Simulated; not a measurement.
# CsSmF4: what a guessed cell relaxes into, part 3 of 4

The task: take a trial cell of CsSmF4 to zero force and stress.

DFT PBE, scalar-relativistic, plane waves, PAW; 4f electrons in the core of a trivalent norm-conserving potential.

**4. Relaxation on the finer mesh**

The end of the coarse run is made exact in the group found at a tolerance of 0.06 Å and reduced to its primitive cell.

Input file input.yaml:

```yaml
crystal:
  lattice:
    - [0.0, 3.5347945826, 3.5347945826]
    - [3.5347945826, 0.0, 3.5347945826]
    - [3.5347945826, 3.5347945826, 0.0]
  atoms:
    - { symbol: Cs, position: [0.0, 0.0, 0.0] }
    - { symbol: Sm, position: [0.25, 0.25, 0.25] }
    - { symbol: F, position: [0.6236357468, 0.6236357468, 0.1290927597] }
    - { symbol: F, position: [0.6236357468, 0.1290927597, 0.6236357468] }
    - { symbol: F, position: [0.1290927597, 0.6236357468, 0.6236357468] }
    - { symbol: F, position: [0.6236357468, 0.6236357468, 0.6236357468] }
basis:
  ecutwfc: 690
kpoints:
  mp_grid: { grid: [8, 8, 8] }
hamiltonian:
  xc: pbe
  pseudopotentials:
    kind: paw
    paw: { Sm: "pseudopotentials/pbe/nc/lanthanide_3plus/Sm.nc.paw" }
scf:
  occupations: { method: gaussian, width: 0.02 }
output:
  forces: true
  stress: true
  eigenvalues: true
  write_density: true
  write_potential: true
  elf: true
  volumetric_format: npy
relax:
  adjacent_minimum: "off"
  f_tol: 0.01
  max_steps: 80
  cell: { stress_tol: 0.05 }
```

Run with:

```console
> dft run input.yaml --threads 1 --pin off --max-ram 2560MiB --backend cpu --events-out ev --progress --plain --runs-dir out
```

What it wrote:

```text
Warning: RAYON_NUM_THREADS=1 ignored (pool sized by the plan → 1); use --threads N
Sm: read from a norm-conserving record beside PAW files; such a site has no one-centre terms, and under a hybrid no exact exchange with its core (scaled_semilocal), whatever hamiltonian.pseudopotentials.frozen_core_exchange says
Engine: dft, x86_64-unknown-linux-gnu
Pseudopotentials: kind: paw
Pseudopotential: Cs, paw, valence charge 9, recommended cutoff 420 eV (normal), Cs.paw
Pseudopotential: Sm, nc, valence charge 11, recommended cutoff 680.284656 eV (normal), <dir>
Pseudopotential: F, paw, valence charge 7, recommended cutoff 420 eV (normal), F.paw
Functional definition: PBE
  parameter kappa = 0.804
  parameter beta = 0.06672455060314922
  exchange = pbe_x(kappa = kappa, mu = beta*pi^2/3)
  correlation = pbe_c(beta = beta)
Crystal: 6 atoms, lattice volume = 88.333 Å³
Basis set: ecut = 690 eV, 3695 PW (Γ), exchange–correlation on 90×90×90 points (8 copies of the dense FFT grid, shifted against one another)
Bands: 30, of which v1, the nominal top of the filled ones, is band 24 counted from 1 (23 counted from 0)
Symmetry: 24 space group operations
Space group: F-43m (ITA 216), of the structure as read, at distance tolerance 4.5e-5 Å
k-points: 29 of 512 (time reversal used)
Non-local potential: Cs, projectors of the file, l = 0: 3, l = 1: 2, l = 2: 2, l = 3: 2
Non-local potential: Sm, projectors of the file, l = 0: 2, l = 1: 2, l = 2: 2, l = 3: 1
Non-local potential: F, projectors of the file, l = 0: 2, l = 1: 2, l = 2: 1
PAW form: soft (Blöchl's): semilocal exchange-correlation on the pseudo side does not see the compensation charge
PAW one-centre angular grid: Cs, 194 points (default); XC on 64 Gauss nodes
PAW one-centre angular grid: F, 110 points (default); XC on 64 Gauss nodes
Initial density: superposition of atomic densities (chi_scale 0.1, normalization cell, long waves kept (reshape's long-wave potential 0.00 eV rms))
Initial wavefunctions: pseudopotential atomic-orbital guess
Functional: x = pbe(κ = 0.804, μ = 0.2195149727645171), c = pbe(β = 0.06672455060314922)
SCF iter   1: F=—  HF=-10007.223946 eV  |F-HF|=—  |Δ(HF+E_count)|=         —  Δρ=3.81e-1  dr2=1.85e2  ethr=3.10e-3  ⟨swp⟩=7.5  Hψ=4358  notcnv=0
preconditioner: auto → none  [insulator: Δε(μ)=0.025 eV  Ē_g=11.574 eV  σ=0.020 eV  W_gap=0.60  n_scr=14 (ndim 8)  ℏωp=26.8 eV  f_vac=0.000  D(μ)=4.69/eV (n_scr^D=58)  ε∞_Penn≈6.4]
SCF iter   2: F=—  HF=-10004.795035 eV  |F-HF|=—  |Δ(HF+E_count)|=    2.43e0  Δρ=9.22e-2  dr2=1.71e1  ethr=3.10e-3  ⟨swp⟩=5.8  Hψ=2842  notcnv=0  defer=39
SCF iter   3: F=—  HF=-9998.562454 eV  |F-HF|=—  |Δ(HF+E_count)|=    6.23e0  Δρ=7.17e-2  dr2=7.38e0  ethr=3.10e-3  ⟨swp⟩=4.7  Hψ=2506  notcnv=0  defer=39
SCF iter   4: F=—  HF=-9996.436870 eV  |F-HF|=—  |Δ(HF+E_count)|=    2.13e0  Δρ=4.60e-2  dr2=2.63e0  ethr=3.10e-3  ⟨swp⟩=4.0  Hψ=2047  notcnv=0  defer=35
SCF iter   5: F=—  HF=-9995.582617 eV  |F-HF|=—  |Δ(HF+E_count)|=   8.54e-1  Δρ=1.01e-2  dr2=8.23e-2  ethr=3.10e-3  ⟨swp⟩=3.6  Hψ=1912  notcnv=0  defer=29
SCF iter   6: F=—  HF=-9995.559186 eV  |F-HF|=—  |Δ(HF+E_count)|=   2.34e-2  Δρ=1.70e-3  dr2=2.19e-3  ethr=1.71e-4  ⟨swp⟩=3.0  Hψ=1944  notcnv=0  defer=29
SCF iter   7: F=—  HF=-9995.558643 eV  |F-HF|=—  |Δ(HF+E_count)|=   5.43e-4  Δρ=4.06e-4  dr2=2.32e-4  ethr=4.56e-6  ⟨swp⟩=2.6  Hψ=1439  notcnv=0  defer=29
SCF iter   8: F=—  HF=-9995.558588 eV  |F-HF|=—  |Δ(HF+E_count)|=   5.57e-5  Δρ=1.01e-4  dr2=1.13e-5  ethr=4.83e-7  ⟨swp⟩=2.4  Hψ=1335  notcnv=0  defer=29
SCF iter   9: F=—  HF=-9995.558670 eV  |F-HF|=—  |Δ(HF+E_count)|=   8.25e-5  Δρ=3.94e-6  dr2=1.56e-8  ethr=2.08e-10  ⟨swp⟩=18.5  Hψ=9285  notcnv=0
SCF iter  10: F=-9995.558670 eV  HF=-9995.558670 eV  |F-HF|=1.75e-10  |Δ(HF+E_count)|=   1.35e-9  Δρ=7.17e-7  dr2=3.66e-10  ethr=3.24e-11  ⟨swp⟩=6.1  Hψ=5692  notcnv=0
SCF 1 converged in 10 iterations: F = -9995.558670 eV  dr2 = 3.66e-10
relax step   1: F+E_penalty+E_count = -9995.55867006 eV  Δ(F+E_penalty+E_count) = +0.000e0 eV  max|allowed force component| = 8.524e-3 eV/Å  Δτ_max = 0.0000 Å  P = -0.110 GPa  Ω = 88.333 Å³  (10 SCF iters, dr2 threshold 1.00e-7 eV, accepted)
Crystal: 6 atoms, lattice volume = 88.070 Å³
Initial density: handed on by an earlier stage of this run
Initial wavefunctions: those handed on with the density
iter 1 solved again at ethr=5.43e-7 eV; its pass at ethr=3.10e-3 eV (dr2=2.61e-4 eV) is discarded
SCF iter   1: F=—  HF=-9995.558658 eV  |F-HF|=—  |Δ(HF+E_count)|=         —  Δρ=5.32e-4  dr2=2.64e-4  ethr=5.43e-7  ⟨swp⟩=2.5  Hψ=4550  notcnv=0
preconditioner: auto → none  [insulator: Δε(μ)=1.871 eV  Ē_g=12.832 eV  σ=0.020 eV  W_gap=1.00  n_scr=14 (ndim 8)  ℏωp=26.8 eV  f_vac=0.000  D(μ)=0.00/eV (n_scr^D=0)  ε∞_Penn≈5.4]
SCF iter   2: F=—  HF=-9995.558578 eV  |F-HF|=—  |Δ(HF+E_count)|=   7.94e-5  Δρ=1.80e-4  dr2=9.15e-6  ethr=5.43e-7  ⟨swp⟩=2.6  Hψ=1467  notcnv=0
SCF iter   3: F=—  HF=-9995.558656 eV  |F-HF|=—  |Δ(HF+E_count)|=   7.82e-5  Δρ=6.80e-5  dr2=8.60e-7  ethr=1.91e-8  ⟨swp⟩=2.2  Hψ=1450  notcnv=0
SCF iter   4: F=—  HF=-9995.558657 eV  |F-HF|=—  |Δ(HF+E_count)|=   3.00e-7  Δρ=1.80e-5  dr2=4.46e-8  ethr=1.79e-9  ⟨swp⟩=2.9  Hψ=1720  notcnv=0
iter 5 did not close the SCF: its close was put off for the readings that it lacked (scf_convergence_deferred on its scf_iter line)
SCF iter   5: F=-9995.558657 eV  HF=-9995.558657 eV  |F-HF|=5.75e-10  |Δ(HF+E_count)|=   4.98e-8  Δρ=2.06e-6  dr2=1.19e-9  ethr=9.29e-11  ⟨swp⟩=2.3  Hψ=1450  notcnv=0
SCF iter   6: F=-9995.558657 eV  HF=-9995.558657 eV  |F-HF|=2.18e-11  |Δ(HF+E_count)|=  9.40e-10  Δρ=2.72e-7  dr2=4.91e-11  ethr=2.49e-12  ⟨swp⟩=5.9  Hψ=5582  notcnv=0
SCF 2 converged in 6 iterations: F = -9995.558657 eV  dr2 = 4.91e-11
relax step   2: F+E_penalty+E_count = -9995.55865682 eV  Δ(F+E_penalty+E_count) = +1.324e-5 eV  max|allowed force component| = 9.913e-3 eV/Å  Δτ_max = 0.0019 Å  P = +0.125 GPa  Ω = 88.070 Å³  energy of the carried Pulay correction = +7.156e-6 eV  (6 SCF iters, rejected (line search))
Crystal: 6 atoms, lattice volume = 88.209 Å³
iter 1 solved again at ethr=1.52e-7 eV; its pass at ethr=3.10e-3 eV (dr2=7.30e-5 eV) is discarded
SCF iter   1: F=—  HF=-9995.558693 eV  |F-HF|=—  |Δ(HF+E_count)|=         —  Δρ=2.84e-4  dr2=7.47e-5  ethr=1.52e-7  ⟨swp⟩=2.4  Hψ=4387  notcnv=0
preconditioner: auto → none  [insulator: Δε(μ)=1.889 eV  Ē_g=12.835 eV  σ=0.020 eV  W_gap=1.00  n_scr=14 (ndim 8)  ℏωp=26.8 eV  f_vac=0.000  D(μ)=0.00/eV (n_scr^D=0)  ε∞_Penn≈5.4]
SCF iter   2: F=—  HF=-9995.558676 eV  |F-HF|=—  |Δ(HF+E_count)|=   1.70e-5  Δρ=9.69e-5  dr2=2.63e-6  ethr=1.52e-7  ⟨swp⟩=2.6  Hψ=1511  notcnv=0
SCF iter   3: F=—  HF=-9995.558742 eV  |F-HF|=—  |Δ(HF+E_count)|=   6.66e-5  Δρ=3.65e-5  dr2=2.48e-7  ethr=5.49e-9  ⟨swp⟩=2.3  Hψ=1453  notcnv=0
SCF iter   4: F=—  HF=-9995.558742 eV  |F-HF|=—  |Δ(HF+E_count)|=   8.63e-8  Δρ=9.79e-6  dr2=1.34e-8  ethr=5.17e-10  ⟨swp⟩=2.8  Hψ=1703  notcnv=0
SCF iter   5: F=—  HF=-9995.558742 eV  |F-HF|=—  |Δ(HF+E_count)|=   1.44e-8  Δρ=1.12e-6  dr2=3.41e-10  ethr=2.80e-11  ⟨swp⟩=2.1  Hψ=1401  notcnv=0
SCF iter   6: F=-9995.558742 eV  HF=-9995.558742 eV  |F-HF|=1.09e-11  |Δ(HF+E_count)|=  2.31e-10  Δρ=1.78e-7  dr2=1.81e-11  ethr=1.00e-12  ⟨swp⟩=7.0  Hψ=4922  notcnv=0
SCF 3 converged in 6 iterations: F = -9995.558742 eV  dr2 = 1.81e-11
relax step   3: F+E_penalty+E_count = -9995.55874232 eV  Δ(F+E_penalty+E_count) = -7.226e-5 eV  max|allowed force component| = 2.860e-5 eV/Å  Δτ_max = 0.0009 Å  P = -0.000 GPa  Ω = 88.209 Å³  energy of the carried Pulay correction = +3.358e-6 eV  (6 SCF iters, accepted)
Initial wavefunctions: pseudopotential atomic-orbital guess (no wavefunctions were taken with the density)
iter 1 solved again at ethr=6.60e-7 eV; its pass at ethr=3.10e-3 eV (dr2=3.17e-4 eV) is discarded
SCF iter   1: F=—  HF=-9995.558664 eV  |F-HF|=—  |Δ(HF+E_count)|=         —  Δρ=2.84e-6  dr2=2.41e-9  ethr=6.60e-7  ⟨swp⟩=3.3  Hψ=7009  notcnv=0
eigensolver tolerance schedule: the retry pair's looser diagonalisation over-reported the residual by 131520.93 of it (diagonalisation noise at an unbounded share of the residual, at the tolerance the schedule requests for it); recorded, not acted on — ethr = c·dr2/N_el stays at c = 1.0e-1
preconditioner: auto → none  [insulator: Δε(μ)=1.881 eV  Ē_g=12.831 eV  σ=0.020 eV  W_gap=1.00  n_scr=14 (ndim 8)  ℏωp=26.8 eV  f_vac=0.000  D(μ)=0.00/eV (n_scr^D=0)  ε∞_Penn≈5.4]
SCF iter   2: F=—  HF=-9995.558740 eV  |F-HF|=—  |Δ(HF+E_count)|=   7.59e-5  Δρ=1.62e-6  dr2=9.98e-10  ethr=5.01e-12  ⟨swp⟩=5.2  Hψ=3200  notcnv=0
SCF iter   3: F=—  HF=-9995.558740 eV  |F-HF|=—  |Δ(HF+E_count)|=  1.29e-10  Δρ=9.90e-7  dr2=3.18e-10  ethr=2.08e-12  ⟨swp⟩=1.0  Hψ=871  notcnv=0
SCF iter   4: F=—  HF=-9995.558740 eV  |F-HF|=—  |Δ(HF+E_count)|=  1.09e-11  Δρ=6.31e-7  dr2=1.21e-10  ethr=1.00e-12  ⟨swp⟩=1.1  Hψ=873  notcnv=0
iter 5 did not close the SCF: its close was put off for the readings that it lacked (scf_convergence_deferred on its scf_iter line)
SCF iter   5: F=-9995.558740 eV  HF=-9995.558740 eV  |F-HF|=3.64e-12  |Δ(HF+E_count)|=  3.64e-12  Δρ=2.16e-7  dr2=1.34e-11  ethr=1.00e-12  ⟨swp⟩=1.1  Hψ=872  notcnv=0
iter 6 did not close the SCF: its close was put off for the readings that it lacked (scf_convergence_deferred on its scf_iter line)
SCF iter   6: F=-9995.558740 eV  HF=-9995.558740 eV  |F-HF|=0.00e0  |Δ(HF+E_count)|=  3.64e-12  Δρ=6.06e-8  dr2=1.10e-12  ethr=1.00e-12  ⟨swp⟩=1.3  Hψ=882  notcnv=0
iter 7 did not close the SCF: its close was put off for the readings that it lacked (scf_convergence_deferred on its scf_iter line)
SCF iter   7: F=-9995.558740 eV  HF=-9995.558740 eV  |F-HF|=3.64e-12  |Δ(HF+E_count)|=    0.00e0  Δρ=4.20e-8  dr2=5.33e-13  ethr=1.00e-12  ⟨swp⟩=1.9  Hψ=918  notcnv=0
iter 8 did not close the SCF: its close was put off for the readings that it lacked (scf_convergence_deferred on its scf_iter line)
SCF iter   8: F=-9995.558740 eV  HF=-9995.558740 eV  |F-HF|=1.82e-12  |Δ(HF+E_count)|=    0.00e0  Δρ=2.05e-8  dr2=1.28e-13  ethr=1.00e-12  ⟨swp⟩=1.6  Hψ=901  notcnv=0
SCF iter   9: F=-9995.558740 eV  HF=-9995.558740 eV  |F-HF|=3.64e-12  |Δ(HF+E_count)|=    0.00e0  Δρ=9.57e-9  dr2=2.80e-14  ethr=1.00e-12  ⟨swp⟩=3.8  Hψ=3079  notcnv=0
SCF 4 converged in 9 iterations: F = -9995.558740 eV  dr2 = 2.80e-14
relax step   4: F+E_penalty+E_count = -9995.55873992 eV  Δ(F+E_penalty+E_count) = +2.397e-6 eV  max|allowed force component| = 2.750e-5 eV/Å  Δτ_max = 0.0000 Å  P = -0.000 GPa  Ω = 88.209 Å³  stress off target by 4.46e-4 GPa  SCF on the basis re-selected at this cell (its energy is not comparable with the rows above)  (9 SCF iters)
basis re-selected at this cell: Δ(F+E_penalty+E_count) = +2.397e-6 eV, ΔP = -0.000 GPa vs the last step (what re-selecting the basis moved, of the pressure what is left beyond the Pulay correction that the steps carried, after the strain that the cell walked since its last selection, with what the two solves' SCF thresholds leave and, on support functions, any second-order correction that the steps lacked; it is no measure of the basis error at this ecutwfc). This SCF's stress stands 4.46e-4 GPa from its target on what of the cell is left free (relax.cell.stress_tol is 5.00e-2 GPa) and its largest allowed force component is 2.75e-5 eV/Å (relax.f_tol is 1.00e-2 eV/Å): within both
SCF converged after 9 iterations
Free energy (F): -9995.558740 eV
Harris-Foulkes:  -9995.558740 eV  (|F-HF|=3.64e-12)
Internal energy: -9995.558740 eV  (E = F + TS)
E sigma→0 (E₀):  -9995.558740 eV
Fermi energy:    9.683627 eV
--- Per-component energies (eV) ---
  E_band       = -104.449376
  E_kinetic    = 1221.644443
  E_local      = -2563.884292  (includes V_loc(G=0)·N_el)
  E_nonlocal   = 357.555831
  E_hartree    = 943.677633
  E_xc         = -766.102637
  E_vxc        = -723.835657  (∫ρ·V_xc dr)
  E_paw        = -5867.612629  (= ΣΔE_a)
  E_vpaw       = -283.285630  (= ΣTr[D̂ρ^β])
  E_aug_tail   = 0.000667  (compensation charges beyond the density's cutoff)
  E_ewald      = -3320.837756
  E_smearing   = -0.000000  (= −TS)
  E_closure    = 0.000000  (closes the sum)
  Σ components = -9995.558740   (vs F -9995.558740, Δ=0.00e0)
--- Forces (eV/Å), atoms counted from 1 ---
  atom   1  Cs    -0.00000000     0.00000000     0.00000000
  atom   2  Sm    -0.00000000     0.00000000     0.00000000
  atom   3  F      0.00002750     0.00002750    -0.00002750
  atom   4  F      0.00002750    -0.00002750     0.00002750
  atom   5  F     -0.00002750     0.00002750     0.00002750
  atom   6  F     -0.00002750    -0.00002750    -0.00002750
  max |Σ_I F_I| component: 2.44e-17 eV/Å
--- Stress (GPa, compression-positive) ---
       -0.000446       0.000000       0.000000
        0.000000      -0.000446      -0.000000
        0.000000       0.000000      -0.000446
  P = ⅓ Tr σ = -0.0004 GPa (-0.004 kbar)
--- Band table (eV; the first three rows and the last of 29) ---
  k-point 0: bands = ["-33.9589", "-13.2736", "-13.1810", "-13.1810", "-13.1810", "-11.8079", "-11.4635", "-11.4635", "-11.4635", "0.1105", "0.1105", "0.1105", "4.8729", "4.9613", "4.9613", "5.5974", "5.5974", "5.5974", "7.5678", "7.5678", "7.5678", "8.7430", "8.7430", "8.7430", "11.9993", "11.9993", "11.9993", "12.2620", "12.2620", "12.7289"]
  k-point 1: bands = ["-33.9587", "-13.4860", "-13.1825", "-13.1825", "-12.9256", "-11.8409", "-11.4835", "-11.4648", "-11.4648", "0.1177", "0.1177", "0.1949", "4.9495", "5.0629", "5.0629", "5.4677", "5.6303", "5.6303", "7.4582", "7.4582", "7.5704", "8.5624", "8.7229", "8.7229", "11.8149", "11.8149", "11.9895", "12.3774", "12.3774", "13.0988"]
  k-point 2: bands = ["-33.9580", "-13.6653", "-13.1859", "-13.1859", "-12.6460", "-11.9209", "-11.5240", "-11.4681", "-11.4681", "0.1388", "0.1388", "0.3596", "5.0609", "5.2846", "5.2846", "5.4236", "5.7539", "5.7539", "7.1806", "7.1806", "7.5769", "8.1162", "8.6776", "8.6776", "11.6214", "11.6214", "11.7565", "12.3751", "12.3751", "13.7046"]
  k-point 28: bands = ["-33.9564", "-13.7304", "-13.3700", "-13.2680", "-12.0695", "-11.9225", "-11.8771", "-11.4906", "-11.4001", "0.0667", "0.3505", "0.5543", "5.6353", "5.6485", "5.7099", "6.0198", "6.0240", "6.5043", "6.6898", "6.7566", "7.1302", "7.1387", "8.4118", "8.4136", "10.7898", "10.8526", "11.6745", "11.9299", "12.0854", "13.8598"]
--- Relaxed structure (3 steps of the walk, 2 accepted, 1 SCFs on fresh bases) ---
  F+E_penalty+E_count = -9995.55873992 eV   max|allowed force component| = 2.750e-5 eV/Å   (the final SCF, on the basis selected at the relaxed cell)
  cell:  # Å, volume = 88.2094 Å³
    - [3.8215290246716924e-35, 3.5331464322529693, 3.5331464322529693]
    - [3.5331464322529693, -5.09537203289559e-35, 3.5331464322529693]
    - [3.5331464322529693, 3.5331464322529693, -2.292917414803015e-34]
  atoms:
    - { symbol: Cs, position: [7.668070570652985e-21, -7.668070570652994e-21, -7.668070570652994e-21] }
    - { symbol: Sm, position: [0.24999999999999997, 0.24999999999999997, 0.24999999999999997] }
    - { symbol: F, position: [0.6235635262074977, 0.6235635262074977, 0.12930942137750656] }
    - { symbol: F, position: [0.6235635262074977, 0.12930942137750656, 0.6235635262074977] }
    - { symbol: F, position: [0.12930942137750656, 0.6235635262074977, 0.6235635262074977] }
    - { symbol: F, position: [0.6235635262074977, 0.6235635262074977, 0.6235635262074977] }
```

It took 2.3 min on 1 thread of Intel Xeon at 2.50GHz (Skylake/Cascade Lake), shared host; peak memory 0.47 GiB.

Step by step:

```csv
step,energy from step 1 (eV/cell),largest force component (eV/Å),pressure (GPa),volume (Å³)
1,0.0000,0.0085,-0.11,88.33
2,0.0000,0.0099,0.12,88.07
3,-0.0001,0.0000,0.00,88.21
4,-0.0001,0.0000,0.00,88.21
```

Step 1 is the start. Step 4 repeats the geometry before it on a plane-wave basis chosen anew for that cell, so its energy need not be comparable with the rows above. Step 2 was tried and not accepted.

Lengths and angles in the start's conventional setting:

|  | before | after | change |
| --- | --- | --- | --- |
| a (Å) | 7.070 | 7.066 | 0.0 % |
| b (Å) | 7.070 | 7.066 | 0.0 % |
| c (Å) | 7.070 | 7.066 | 0.0 % |
| volume (Å³/atom) | 14.72 | 14.70 | -0.1 % |
| shortest distance (Å) | 2.472 | 2.470 | -0.1 % |
| space group (0.01 Å) | F-43m | F-43m | same |

The run keeps the 24 symmetry operations of the start, so it could not have lowered the symmetry.

The maps below are laid out on this run's own conventional cell (a, b, c = 7.066, 7.066, 7.066 Å).

Density in a lattice plane of the grid's cell (edges 7.07 and 7.07 Å, at 0.124 of the third edge), which holds F.

Values in e/Å³, 12 rows by 12 columns:
```
0.64 0.45 0.15 0.09 0.08 0.07 0.35 5.70 5.09 0.33 0.10 0.35
0.16 0.15 0.26 0.50 0.23 0.08 0.37 5.09 5.00 0.30 0.06 0.10
0.11 0.09 0.50 1.15 0.50 0.09 0.11 0.33 0.30 0.12 0.30 0.33
0.37 0.08 0.23 0.50 0.26 0.15 0.16 0.10 0.06 0.30 5.00 5.09
0.35 0.07 0.08 0.09 0.15 0.45 0.64 0.35 0.10 0.33 5.09 5.70
0.13 0.35 0.37 0.11 0.16 0.64 0.93 0.64 0.16 0.11 0.37 0.35
0.35 5.70 5.09 0.33 0.10 0.35 0.64 0.45 0.15 0.09 0.08 0.07
0.37 5.09 5.00 0.30 0.06 0.10 0.16 0.15 0.26 0.50 0.23 0.08
0.11 0.33 0.30 0.12 0.30 0.33 0.11 0.09 0.50 1.15 0.50 0.09
0.16 0.10 0.06 0.30 5.00 5.09 0.37 0.08 0.23 0.50 0.26 0.15
0.64 0.35 0.10 0.33 5.09 5.70 0.35 0.07 0.08 0.09 0.15 0.45
0.93 0.64 0.16 0.11 0.37 0.35 0.13 0.35 0.37 0.11 0.16 0.64
```
Columns run along the first of these edges and rows up along the second, over one cell in 12 and 12 even steps from the bottom left corner. Atoms in the plane (fractional): F at (0.38, 0.12), F at (0.88, 0.62), F at (0.12, 0.38), F at (0.62, 0.88).

ELF in the same plane.

Ten even steps from ' ' (0.02) to '@' (0.88):
```
@@@@@@##::      ....    ::##@@@@%%##--  ..++%%@@
@@@@%%==..            ..**@@%%**%%%%++..  ::++##
==++--....--==--..    ::##%%%%**%%%%++..    ..--
      ..==##%%##==..  ..==##%%@@@@##::          
..    ::**%%@@%%**::    ..--++**++..  ..++**++--
==..  ..==##%%##==..                ::##@@@@%%##
##::    ..--==--....--++==--..    ..++%%%%**%%%%
**..            ..==%%@@@@##++::  ..++%%%%**%%@@
::    ....      ::##@@@@@@@@%%++..  --##%%@@@@##
  ..++##**==..  ::##@@@@@@@@@@##::  ..==**##++..
::##@@@@%%##--  ..++%%@@@@@@@@##::      ....    
**@@%%**%%%%++..  ::++##@@@@%%==..            ..
##%%%%**%%%%++..    ..--==++--....--==--..    ::
==##%%@@@@##::                ..==##%%##==..  ..
..--++**++..  ..++**++--..    ::**%%@@%%**::    
            ::##@@@@%%##==..  ..==##%%##==..    
==--..    ..++%%%%**%%%%##::    ..--==--....--++
@@##++::  ..++%%%%**%%@@**..            ..==%%@@
@@@@%%++..  --##%%@@@@##::    ....      ::##@@@@
@@@@@@##::  ..==**##++..  ..++##**==..  ::##@@@@
```
Columns run along the first of these edges and rows up along the second, over one cell in 24 and 20 even steps from the bottom left corner. Atoms in the plane (fractional): F at (0.38, 0.12), F at (0.88, 0.62), F at (0.12, 0.38), F at (0.62, 0.88).

Both are smooth fields of the valence electrons: close to the nuclei they are not physical.

The highest ELF values outside the cores: 0.84 in the shell around F, 0.5 Å from F.

(Part 3 of 4 ends here.)
